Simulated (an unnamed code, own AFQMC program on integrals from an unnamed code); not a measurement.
# CuNH₃ (quartet): AFQMC on the coupled-cluster ladder as a fragment species, def2-TZVP

How near does AFQMC come to the top of the ladder for CuNH₃ (quartet)?

Method: def2-TZVP, frozen cores; program: unnamed code, Gaussian basis, and an in-house AFQMC program on its integrals; all values are calculated.

The runs, in order: PBE (unrestricted); r2SCAN (unrestricted); CCSD(T) on UHF; PBE0 (unrestricted); B3LYP (unrestricted); CCSD(T) on UHF; CCSD(T) on UHF; wB97M-V (unrestricted); B2PLYP (unrestricted); Phaseless AFQMC, CISD trial on UHF.

### 1 The system

The geometry is a PBE0/def2-SVP stationary point (not a proven minimum).

5 atoms, charge 0, spin multiplicity 4.

Atoms are counted from 1 here; the program's logs count them from 0.

Bond lengths: Cu1–N2 1.923 Å, Cu1–H3 1.722 Å, N2–H4 1.025 Å, N2–H5 1.025 Å. Angles: N2–Cu1–H3 76.2°, Cu1–N2–H4 124.8°, Cu1–N2–H5 124.8°, H4–N2–H5 109.6°.

### 2 PBE (unrestricted)

Contents of in.yaml:

```yaml
crystal:
  periodic: [false, false, false]
  atoms:
    - {symbol: Cu, position_ang: [0.308647, -0.081055, -0.235070]}
    - {symbol: N, position_ang: [-0.120304, -1.099802, 1.338399]}
    - {symbol: H, position_ang: [1.591085, -1.224705, -0.123444]}
    - {symbol: H, position_ang: [0.270245, -0.928898, 2.270225]}
    - {symbol: H, position_ang: [-0.641873, -1.981869, 1.340250]}
basis:
  gaussian: {orbitals: def2-TZVP}
magnetization: {spin_polarized: true, initial_magnetization: 3}
hamiltonian: {xc: {name: PBE}}
output: {orbitals: {seedname: orbitals}}
```

Command:

```sh
> dft run in.yaml --threads 1 --pin off --events-out ev --progress --plain --max-ram 8192MiB --backend cpu
```

The log of the run:

```text
Functional definition: PBE
  name "PBE"
  cite "Perdew, Burke & Ernzerhof, Phys. Rev. Lett. 77, 3865 (1996) doi:10.1103/PhysRevLett.77.3865"
  parent pbe
  parameter kappa = 0.804
  parameter beta = 0.06672455060314922
  exchange = pbe_x(kappa = kappa, mu = beta*pi^2/3)
  correlation = pbe_c(beta = beta)
740 factors; their error is unknown
mean field evaluation 1: about -46150.2524 eV, gradient 6.7e1 eV
mean field evaluation 2: about -45986.6071 eV, gradient 2.0e2 eV
mean field evaluation 4: about -46166.1478 eV, gradient 1.7e1 eV
mean field evaluation 8: about -46167.5257 eV, gradient 7.9e-1 eV
mean field evaluation 16: about -46167.4924 eV, gradient 2.3e-3 eV
mean field evaluation 32: about -46164.6498 eV, gradient 1.0e1 eV
mean field -46167.49239256 eV, -1696.6240519762 hartree, gradient 2.0e-5 eV, S^2 3.756513; 6 other end points of the search recorded, 0 dependent functions left out
reference -46167.49244630 eV, -1696.6240539513 hartree; 21, 18 occupied and 73, 76 virtual orbitals, 740 factors
Total energy: -46167.49244630 eV, -1696.6240539513 hartree
```

Wall time 4 s (1 thread of AMD EPYC 7R13 (Zen 3), shared host); peak memory 2.9 GiB.

From the report: ⟨S²⟩ of the determinant 3.757 (pure quartet: 3.75).

### 3 r2SCAN (unrestricted)

Edit in.yaml of step 2 so:

```diff
@@ -11,3 +11,2 @@
 magnetization: {spin_polarized: true, initial_magnetization: 3}
-hamiltonian: {xc: {name: PBE}}
-output: {orbitals: {seedname: orbitals}}
+hamiltonian: {xc: {name: r2SCAN}}
```

Launched as before.

The log of the run:

```text
Functional definition: r2SCAN
  name "r2SCAN"
  cite "Furness, Kaplan, Ning, Perdew & Sun, J. Phys. Chem. Lett. 11, 8208 (2020) doi:10.1021/acs.jpclett.0c02405"
  cite "Furness, Kaplan, Ning, Perdew & Sun, J. Phys. Chem. Lett. 11, 9248 (2020) doi:10.1021/acs.jpclett.0c03077"
  parent r2scan
  parameter k0 = 0.174
  parameter k1 = 0.065
  parameter a1 = 4.9479
  exchange = r2scan_x(k0 = k0, k1 = k1, a1 = a1)
  correlation = r2scan_c
740 factors; their error is unknown
mean field evaluation 1: about -46161.1657 eV, gradient 5.8e1 eV
mean field evaluation 2: about -46059.7433 eV, gradient 1.7e2 eV
mean field evaluation 4: about -46174.3555 eV, gradient 1.6e1 eV
mean field evaluation 8: about -46174.9732 eV, gradient 4.6e-1 eV
mean field evaluation 16: about -46174.9409 eV, gradient 3.1e-3 eV
mean field evaluation 32: about -46172.9457 eV, gradient 2.4e0 eV
mean field -46174.94088306 eV, -1696.8977789534 hartree, gradient 2.3e-5 eV, S^2 3.764794; 5 other end points of the search recorded, 0 dependent functions left out
reference -46174.94090704 eV, -1696.8977798345 hartree; 21, 18 occupied and 73, 76 virtual orbitals, 740 factors
Total energy: -46174.94090704 eV, -1696.8977798345 hartree
```

It took 8 s on 1 thread of AMD EPYC 7R13 (Zen 3), shared host; peak memory 2.9 GiB.

From the report: ⟨S²⟩ of the determinant 3.765 (pure quartet: 3.75).

### 4 CCSD(T) on UHF

Edit in.yaml of step 3 so:

```diff
@@ -11,2 +11,2 @@
 magnetization: {spin_polarized: true, initial_magnetization: 3}
-hamiltonian: {xc: {name: r2SCAN}}
+correlation: {method: ccsd_t, electrons: outside_noble_gas, hamiltonian_folder: ham}
```

Command:

```sh
> dft run in.yaml --threads 1 --pin off --events-out ev --progress --plain --max-ram 24576MiB --backend cuda --devices 0, --max-vram 18GiB
```

The log of the run:

```text
Functional definition: HF
  name "HF"
  cite "Fock, Z. Phys. 61, 126 (1930) doi:10.1007/BF01340294"
  parent pbe
  exchange = exact_x
  correlation = 0
818 factors; integrals over basis functions are off by at most 1.4e-3 eV
mean field evaluation 1: about -46118.4053 eV, gradient 3.8e1 eV
mean field evaluation 2: about -46118.4079 eV, gradient 3.8e1 eV
mean field evaluation 4: about -46122.6166 eV, gradient 4.9e0 eV
mean field evaluation 8: about -46123.2056 eV, gradient 3.2e0 eV
mean field evaluation 16: about -46124.3998 eV, gradient 3.6e-2 eV
mean field evaluation 32: about -46120.3784 eV, gradient 9.8e0 eV
mean field evaluation 64: about -46124.3983 eV, gradient 8.4e-2 eV
mean field evaluation 96: about -46124.3670 eV, gradient 1.6e0 eV
mean field evaluation 128: about -46123.6421 eV, gradient 6.0e-2 eV
mean field evaluation 160: about -46123.6074 eV, gradient 2.6e0 eV
mean field evaluation 192: about -46119.3634 eV, gradient 1.1e1 eV
mean field evaluation 224: about -46123.6024 eV, gradient 8.0e-2 eV
mean field -46124.39985022 eV, -1695.0404302545 hartree, gradient 1.1e-6 eV, S^2 3.775213; 11 other end points of the search recorded, 0 dependent functions left out
determinant -46124.39985022 eV, -1695.0404302545 hartree, with singles and doubles -46139.13389211 eV, -1695.5818963069 hartree
determinant -46123.80718572 eV, -1695.0186502359 hartree, with singles and doubles -46138.28530616 eV, -1695.5507113484 hartree
determinant -46123.65314095 eV, -1695.0129891951 hartree, with singles and doubles -46138.01562891 eV, -1695.5408008922 hartree
10 core orbitals not correlated: weight in the atoms' cores, before any rotation towards them, 1.000 or more for the frozen orbitals, at most 0.000 for the correlated occupied ones
reference -46124.39985022 eV, -1695.0404302545 hartree; 11, 8 occupied and 73, 76 virtual orbitals, 818 factors
second order -14.31522725 eV of doubles, -0.00000000 eV of singles
cycle   1  -14.69025244 eV  change   -5.4e-1 eV  update   3.1e-2
cycle   2  -14.73000987 eV  change   -4.0e-2 eV  update   1.6e-2
cycle   3  -14.75057185 eV  change   -2.1e-2 eV  update   1.2e-2
cycle   4  -14.77899949 eV  change   -2.8e-2 eV  update   9.8e-3
cycle   5  -14.81504587 eV  change   -3.6e-2 eV  update   7.3e-3
cycle   6  -14.83173537 eV  change   -1.7e-2 eV  update   4.3e-3
cycle   7  -14.83715028 eV  change   -5.4e-3 eV  update   2.9e-3
cycle   8  -14.83815446 eV  change   -1.0e-3 eV  update   2.2e-3
cycle   9  -14.83769454 eV  change    4.6e-4 eV  update   1.7e-3
cycle  10  -14.83870062 eV  change   -1.0e-3 eV  update   1.3e-3
cycle  11  -14.83879070 eV  change   -9.0e-5 eV  update   9.8e-4
cycle  12  -14.83901035 eV  change   -2.2e-4 eV  update   7.7e-4
cycle  13  -14.84047805 eV  change   -1.5e-3 eV  update   5.0e-4
cycle  14  -14.84027429 eV  change    2.0e-4 eV  update   2.5e-4
cycle  15  -14.84047590 eV  change   -2.0e-4 eV  update   1.2e-4
cycle  16  -14.84037729 eV  change    9.9e-5 eV  update   6.9e-5
cycle  17  -14.84038809 eV  change   -1.1e-5 eV  update   4.0e-5
cycle  18  -14.84037115 eV  change    1.7e-5 eV  update   2.7e-5
cycle  19  -14.84036735 eV  change    3.8e-6 eV  update   2.1e-5
perturbative correction -0.44913472 eV, -0.0165053964 hartree
Total energy: -46139.68935228 eV, -1695.6023090918 hartree
```

Run time: 16 s. Hardware: 1 × NVIDIA H100 80GB HBM3 with 1 thread of AMD EPYC 7R13 (Zen 3), shared host; peak host memory 2.9 GiB.

From the report: ⟨S²⟩ of the determinant 3.775 (pure quartet: 3.75); correlation -15.2895 eV; T1 0.069; largest double amplitude 0.04.

This run also writes the integrals to the folder ham.

### 5 PBE0 (unrestricted)

Edit in.yaml of step 4 so:

```diff
@@ -11,2 +11,3 @@
 magnetization: {spin_polarized: true, initial_magnetization: 3}
-correlation: {method: ccsd_t, electrons: outside_noble_gas, hamiltonian_folder: ham}
+hamiltonian: {xc: {name: PBE0}}
+output: {orbitals: {seedname: orbitals}}
```

Command:

```sh
> dft run in.yaml --threads 1 --pin off --events-out ev --progress --plain --max-ram 8192MiB --backend cpu
```

The log of the run:

```text
Functional definition: PBE0
  name "PBE0"
  cite "Adamo & Barone, J. Chem. Phys. 110, 6158 (1999) doi:10.1063/1.478522"
  cite "Perdew, Burke & Ernzerhof, Phys. Rev. Lett. 77, 3865 (1996) doi:10.1103/PhysRevLett.77.3865"
  parent pbe
  parameter a = 0.25
  parameter kappa = 0.804
  parameter beta = 0.06672455060314922
  exchange = (1 - a)*pbe_x(kappa = kappa, mu = beta*pi^2/3) + a*exact_x
  correlation = pbe_c(beta = beta)
829 factors; their error is unknown
mean field evaluation 1: about -46162.1645 eV, gradient 3.5e1 eV
mean field evaluation 2: about -46148.0790 eV, gradient 7.3e1 eV
mean field evaluation 4: about -46167.0438 eV, gradient 6.5e0 eV
mean field evaluation 8: about -46167.2560 eV, gradient 3.7e-1 eV
mean field evaluation 16: about -46167.3055 eV, gradient 1.4e-2 eV
mean field evaluation 32: about -46167.2422 eV, gradient 5.0e0 eV
mean field -46167.30555061 eV, -1696.6171856614 hartree, gradient 4.0e-5 eV, S^2 3.762191; 6 other end points of the search recorded, 0 dependent functions left out
reference -46167.30559080 eV, -1696.6171871383 hartree; 21, 18 occupied and 73, 76 virtual orbitals, 829 factors
Total energy: -46167.30559080 eV, -1696.6171871383 hartree
```

Run time: 6 s. Hardware: 1 thread of AMD EPYC 7R13 (Zen 3), shared host; peak memory 2.9 GiB.

From the report: ⟨S²⟩ of the determinant 3.762 (pure quartet: 3.75).

### 6 B3LYP (unrestricted)

Edit in.yaml of step 5 so:

```diff
@@ -11,3 +11,2 @@
 magnetization: {spin_polarized: true, initial_magnetization: 3}
-hamiltonian: {xc: {name: PBE0}}
-output: {orbitals: {seedname: orbitals}}
+hamiltonian: {xc: {name: B3LYP}}
```

Launched as before.

The log of the run:

```text
Functional definition: B3LYP
  name "B3LYP"
  cite "Stephens, Devlin, Chabalowski & Frisch, J. Phys. Chem. 98, 11623 (1994) doi:10.1021/j100096a001"
  cite "Becke, Phys. Rev. A 38, 3098 (1988) doi:10.1103/PhysRevA.38.3098"
  cite "Lee, Yang & Parr, Phys. Rev. B 37, 785 (1988) doi:10.1103/PhysRevB.37.785"
  cite "Vosko, Wilk & Nusair, Can. J. Phys. 58, 1200 (1980) doi:10.1139/p80-159"
  parameter a0 = 0.2
  parameter ax = 0.72
  parameter ac = 0.81
  exchange = (1 - a0 - ax)*slater_x + ax*b88_x + a0*exact_x
  correlation = (1 - ac)*vwn_rpa_c + ac*lyp_c
829 factors; their error is unknown
mean field evaluation 1: about -46169.5967 eV, gradient 4.4e1 eV
mean field evaluation 2: about -46137.5370 eV, gradient 1.1e2 eV
mean field evaluation 4: about -46176.7450 eV, gradient 1.4e1 eV
mean field evaluation 8: about -46177.2685 eV, gradient 3.9e-1 eV
mean field evaluation 16: about -46177.3018 eV, gradient 7.9e-3 eV
mean field evaluation 32: about -46176.0625 eV, gradient 1.5e1 eV
mean field -46177.30180216 eV, -1696.9845411300 hartree, gradient 3.8e-5 eV, S^2 3.760166; 6 other end points of the search recorded, 0 dependent functions left out
reference -46177.30202742 eV, -1696.9845494082 hartree; 21, 18 occupied and 73, 76 virtual orbitals, 829 factors
Total energy: -46177.30202742 eV, -1696.9845494082 hartree
```

Wall time 6 s (1 thread of AMD EPYC 7R13 (Zen 3), shared host); peak memory 2.9 GiB.

From the report: ⟨S²⟩ of the determinant 3.760 (pure quartet: 3.75).

### 7 CCSD(T) on UHF

Edit in.yaml of step 6 so:

```diff
@@ -9,4 +9,4 @@
 basis:
-  gaussian: {orbitals: def2-TZVP}
+  gaussian: {orbitals: def2-TZVPP}
 magnetization: {spin_polarized: true, initial_magnetization: 3}
-hamiltonian: {xc: {name: B3LYP}}
+correlation: {method: ccsd_t, electrons: outside_noble_gas}
```

Command:

```sh
> dft run in.yaml --threads 1 --pin off --events-out ev --progress --plain --max-ram 24576MiB --backend cuda --devices 0, --max-vram 18GiB
```

The log of the run:

```text
Functional definition: HF
  name "HF"
  cite "Fock, Z. Phys. 61, 126 (1930) doi:10.1007/BF01340294"
  parent pbe
  exchange = exact_x
  correlation = 0
875 factors; integrals over basis functions are off by at most 9.6e-4 eV
mean field evaluation 1: about -46118.4806 eV, gradient 3.8e1 eV
mean field evaluation 2: about -46118.4891 eV, gradient 3.8e1 eV
mean field evaluation 4: about -46122.7223 eV, gradient 5.2e0 eV
mean field evaluation 8: about -46123.2921 eV, gradient 4.6e0 eV
mean field evaluation 16: about -46124.5806 eV, gradient 4.8e-2 eV
mean field evaluation 32: about -46121.9741 eV, gradient 9.3e0 eV
mean field evaluation 64: about -46124.3710 eV, gradient 8.5e-1 eV
mean field evaluation 96: about -46123.8096 eV, gradient 2.2e0 eV
mean field evaluation 128: about -46121.5108 eV, gradient 1.6e-1 eV
mean field evaluation 160: about -46123.8445 eV, gradient 1.3e-2 eV
mean field evaluation 192: about -46123.7703 eV, gradient 5.1e0 eV
mean field evaluation 224: about -46123.8220 eV, gradient 6.5e-1 eV
mean field evaluation 256: about -46123.7745 eV, gradient 6.3e-1 eV
mean field -46124.58063175 eV, -1695.0470738531 hartree, gradient 2.8e-6 eV, S^2 3.775436; 12 other end points of the search recorded, 0 dependent functions left out
determinant -46124.58063175 eV, -1695.0470738531 hartree, with singles and doubles -46141.45333963 eV, -1695.6671344309 hartree
determinant -46123.99571730 eV, -1695.0255786436 hartree, with singles and doubles -46140.57647044 eV, -1695.6349100825 hartree
determinant -46123.84450407 eV, -1695.0200216600 hartree, with singles and doubles -46140.31301563 eV, -1695.6252282970 hartree
determinant -46121.53294419 eV, -1694.9350734012 hartree, with singles and doubles -46138.12801594 eV, -1695.5449310394 hartree
10 core orbitals not correlated: weight in the atoms' cores, before any rotation towards them, 1.000 or more for the frozen orbitals, at most 0.000 for the correlated occupied ones
reference -46124.58063175 eV, -1695.0470738531 hartree; 11, 8 occupied and 116, 119 virtual orbitals, 875 factors
second order -16.50425042 eV of doubles, -0.00000000 eV of singles
cycle   1  -16.66400296 eV  change    -1.6e0 eV  update   3.2e-2
cycle   2  -16.71032779 eV  change   -4.6e-2 eV  update   1.6e-2
cycle   3  -16.73124638 eV  change   -2.1e-2 eV  update   1.2e-2
cycle   4  -16.75413833 eV  change   -2.3e-2 eV  update   9.4e-3
cycle   5  -16.79161410 eV  change   -3.7e-2 eV  update   7.0e-3
cycle   6  -16.80876581 eV  change   -1.7e-2 eV  update   4.2e-3
cycle   7  -16.81260336 eV  change   -3.8e-3 eV  update   2.6e-3
cycle   8  -16.81409865 eV  change   -1.5e-3 eV  update   2.0e-3
cycle   9  -16.81407058 eV  change    2.8e-5 eV  update   1.6e-3
cycle  10  -16.81325022 eV  change    8.2e-4 eV  update   1.2e-3
cycle  11  -16.81441795 eV  change   -1.2e-3 eV  update   9.0e-4
cycle  12  -16.81414359 eV  change    2.7e-4 eV  update   6.9e-4
cycle  13  -16.81502898 eV  change   -8.9e-4 eV  update   4.6e-4
cycle  14  -16.81520116 eV  change   -1.7e-4 eV  update   2.4e-4
cycle  15  -16.81530048 eV  change   -9.9e-5 eV  update   1.2e-4
cycle  16  -16.81534184 eV  change   -4.1e-5 eV  update   6.1e-5
cycle  17  -16.81536645 eV  change   -2.5e-5 eV  update   3.7e-5
cycle  18  -16.81535235 eV  change    1.4e-5 eV  update   2.5e-5
cycle  19  -16.81535444 eV  change   -2.1e-6 eV  update   1.9e-5
perturbative correction -0.58752153 eV, -0.0215910181 hartree
Total energy: -46141.98350772 eV, -1695.6866177489 hartree
```

Wall time 15 s (1 × NVIDIA H100 80GB HBM3 with 1 thread of AMD EPYC 7R13 (Zen 3), shared host); peak host memory 2.9 GiB.

From the report: ⟨S²⟩ of the determinant 3.775 (pure quartet: 3.75); correlation -17.4029 eV; T1 0.069; largest double amplitude 0.04.

### 8 CCSD(T) on UHF

Edit in.yaml of step 7 so:

```diff
@@ -9,3 +9,3 @@
 basis:
-  gaussian: {orbitals: def2-TZVPP}
+  gaussian: {orbitals: "def2-QZVPP.json"}
 magnetization: {spin_polarized: true, initial_magnetization: 3}
```

Launched as before.

The log of the run:

```text
Functional definition: HF
  name "HF"
  cite "Fock, Z. Phys. 61, 126 (1930) doi:10.1007/BF01340294"
  parent pbe
  exchange = exact_x
  correlation = 0
1572 factors; integrals over basis functions are off by at most 7.5e-4 eV
mean field evaluation 1: about -46119.7842 eV, gradient 3.7e1 eV
mean field evaluation 2: about -46119.7875 eV, gradient 3.7e1 eV
mean field evaluation 4: about -46123.9482 eV, gradient 5.1e0 eV
mean field evaluation 8: about -46124.5556 eV, gradient 4.7e0 eV
mean field evaluation 16: about -46125.8357 eV, gradient 6.2e-2 eV
mean field evaluation 32: about -46122.8410 eV, gradient 9.6e0 eV
mean field evaluation 64: about -46125.4012 eV, gradient 1.3e1 eV
mean field evaluation 96: about -46125.5720 eV, gradient 3.4e0 eV
mean field evaluation 128: about -46123.3263 eV, gradient 2.6e-1 eV
mean field evaluation 160: about -46123.1285 eV, gradient 2.3e1 eV
mean field evaluation 192: about -46124.8969 eV, gradient 1.3e0 eV
mean field evaluation 224: about -46125.1900 eV, gradient 9.5e-1 eV
mean field evaluation 256: about -46125.0060 eV, gradient 5.3e0 eV
mean field evaluation 288: about -46122.6878 eV, gradient 6.6e-2 eV
mean field -46125.83573730 eV, -1695.0931981313 hartree, gradient 1.9e-6 eV, S^2 3.775800; 13 other end points of the search recorded, 0 dependent functions left out
determinant -46125.83573730 eV, -1695.0931981313 hartree, with singles and doubles -46143.78108751 eV, -1695.7526775877 hartree
determinant -46125.25209570 eV, -1695.0717496980 hartree, with singles and doubles -46142.92640872 eV, -1695.7212687217 hartree
determinant -46125.10139561 eV, -1695.0662115719 hartree, with singles and doubles -46142.67268780 eV, -1695.7119446496 hartree
determinant -46123.32633543 eV, -1695.0009793136 hartree, with singles and doubles -46141.12700634 eV, -1695.6551419036 hartree
determinant -46122.69387131 eV, -1694.9777366860 hartree, with singles and doubles -46140.54837225 eV, -1695.6338774933 hartree
10 core orbitals not correlated: weight in the atoms' cores, before any rotation towards them, 1.000 or more for the frozen orbitals, at most 0.000 for the correlated occupied ones
reference -46125.83573730 eV, -1695.0931981313 hartree; 11, 8 occupied and 226, 229 virtual orbitals, 1572 factors
second order -17.62881564 eV of doubles, -0.00000000 eV of singles
cycle   1  -17.64734998 eV  change    -1.8e0 eV  update   3.5e-2
cycle   2  -17.70550465 eV  change   -5.8e-2 eV  update   1.8e-2
cycle   3  -17.72975224 eV  change   -2.4e-2 eV  update   1.2e-2
cycle   4  -17.75181770 eV  change   -2.2e-2 eV  update   1.0e-2
cycle   5  -17.79325656 eV  change   -4.1e-2 eV  update   7.8e-3
cycle   6  -17.81167612 eV  change   -1.8e-2 eV  update   4.8e-3
cycle   7  -17.81808308 eV  change   -6.4e-3 eV  update   3.1e-3
cycle   8  -17.81878668 eV  change   -7.0e-4 eV  update   2.3e-3
cycle   9  -17.82064498 eV  change   -1.9e-3 eV  update   1.7e-3
cycle  10  -17.81959786 eV  change    1.0e-3 eV  update   1.3e-3
cycle  11  -17.82035587 eV  change   -7.6e-4 eV  update   1.0e-3
cycle  12  -17.82031208 eV  change    4.4e-5 eV  update   7.9e-4
cycle  13  -17.82108108 eV  change   -7.7e-4 eV  update   5.7e-4
cycle  14  -17.82127174 eV  change   -1.9e-4 eV  update   3.1e-4
cycle  15  -17.82149441 eV  change   -2.2e-4 eV  update   1.5e-4
cycle  16  -17.82148372 eV  change    1.1e-5 eV  update   8.1e-5
cycle  17  -17.82153074 eV  change   -4.7e-5 eV  update   4.8e-5
cycle  18  -17.82152112 eV  change    9.6e-6 eV  update   3.2e-5
cycle  19  -17.82150933 eV  change    1.2e-5 eV  update   2.4e-5
perturbative correction -0.70082675 eV, -0.0257549078 hartree
Total energy: -46144.35807337 eV, -1695.7738814272 hartree
```

It took 22 s on 1 × NVIDIA H100 80GB HBM3 with 1 thread of AMD EPYC 7R13 (Zen 3), shared host; peak host memory 2.9 GiB.

From the report: ⟨S²⟩ of the determinant 3.776 (pure quartet: 3.75); correlation -18.5223 eV; T1 0.070; largest double amplitude 0.03.

(Continued in part 2 of 2.)
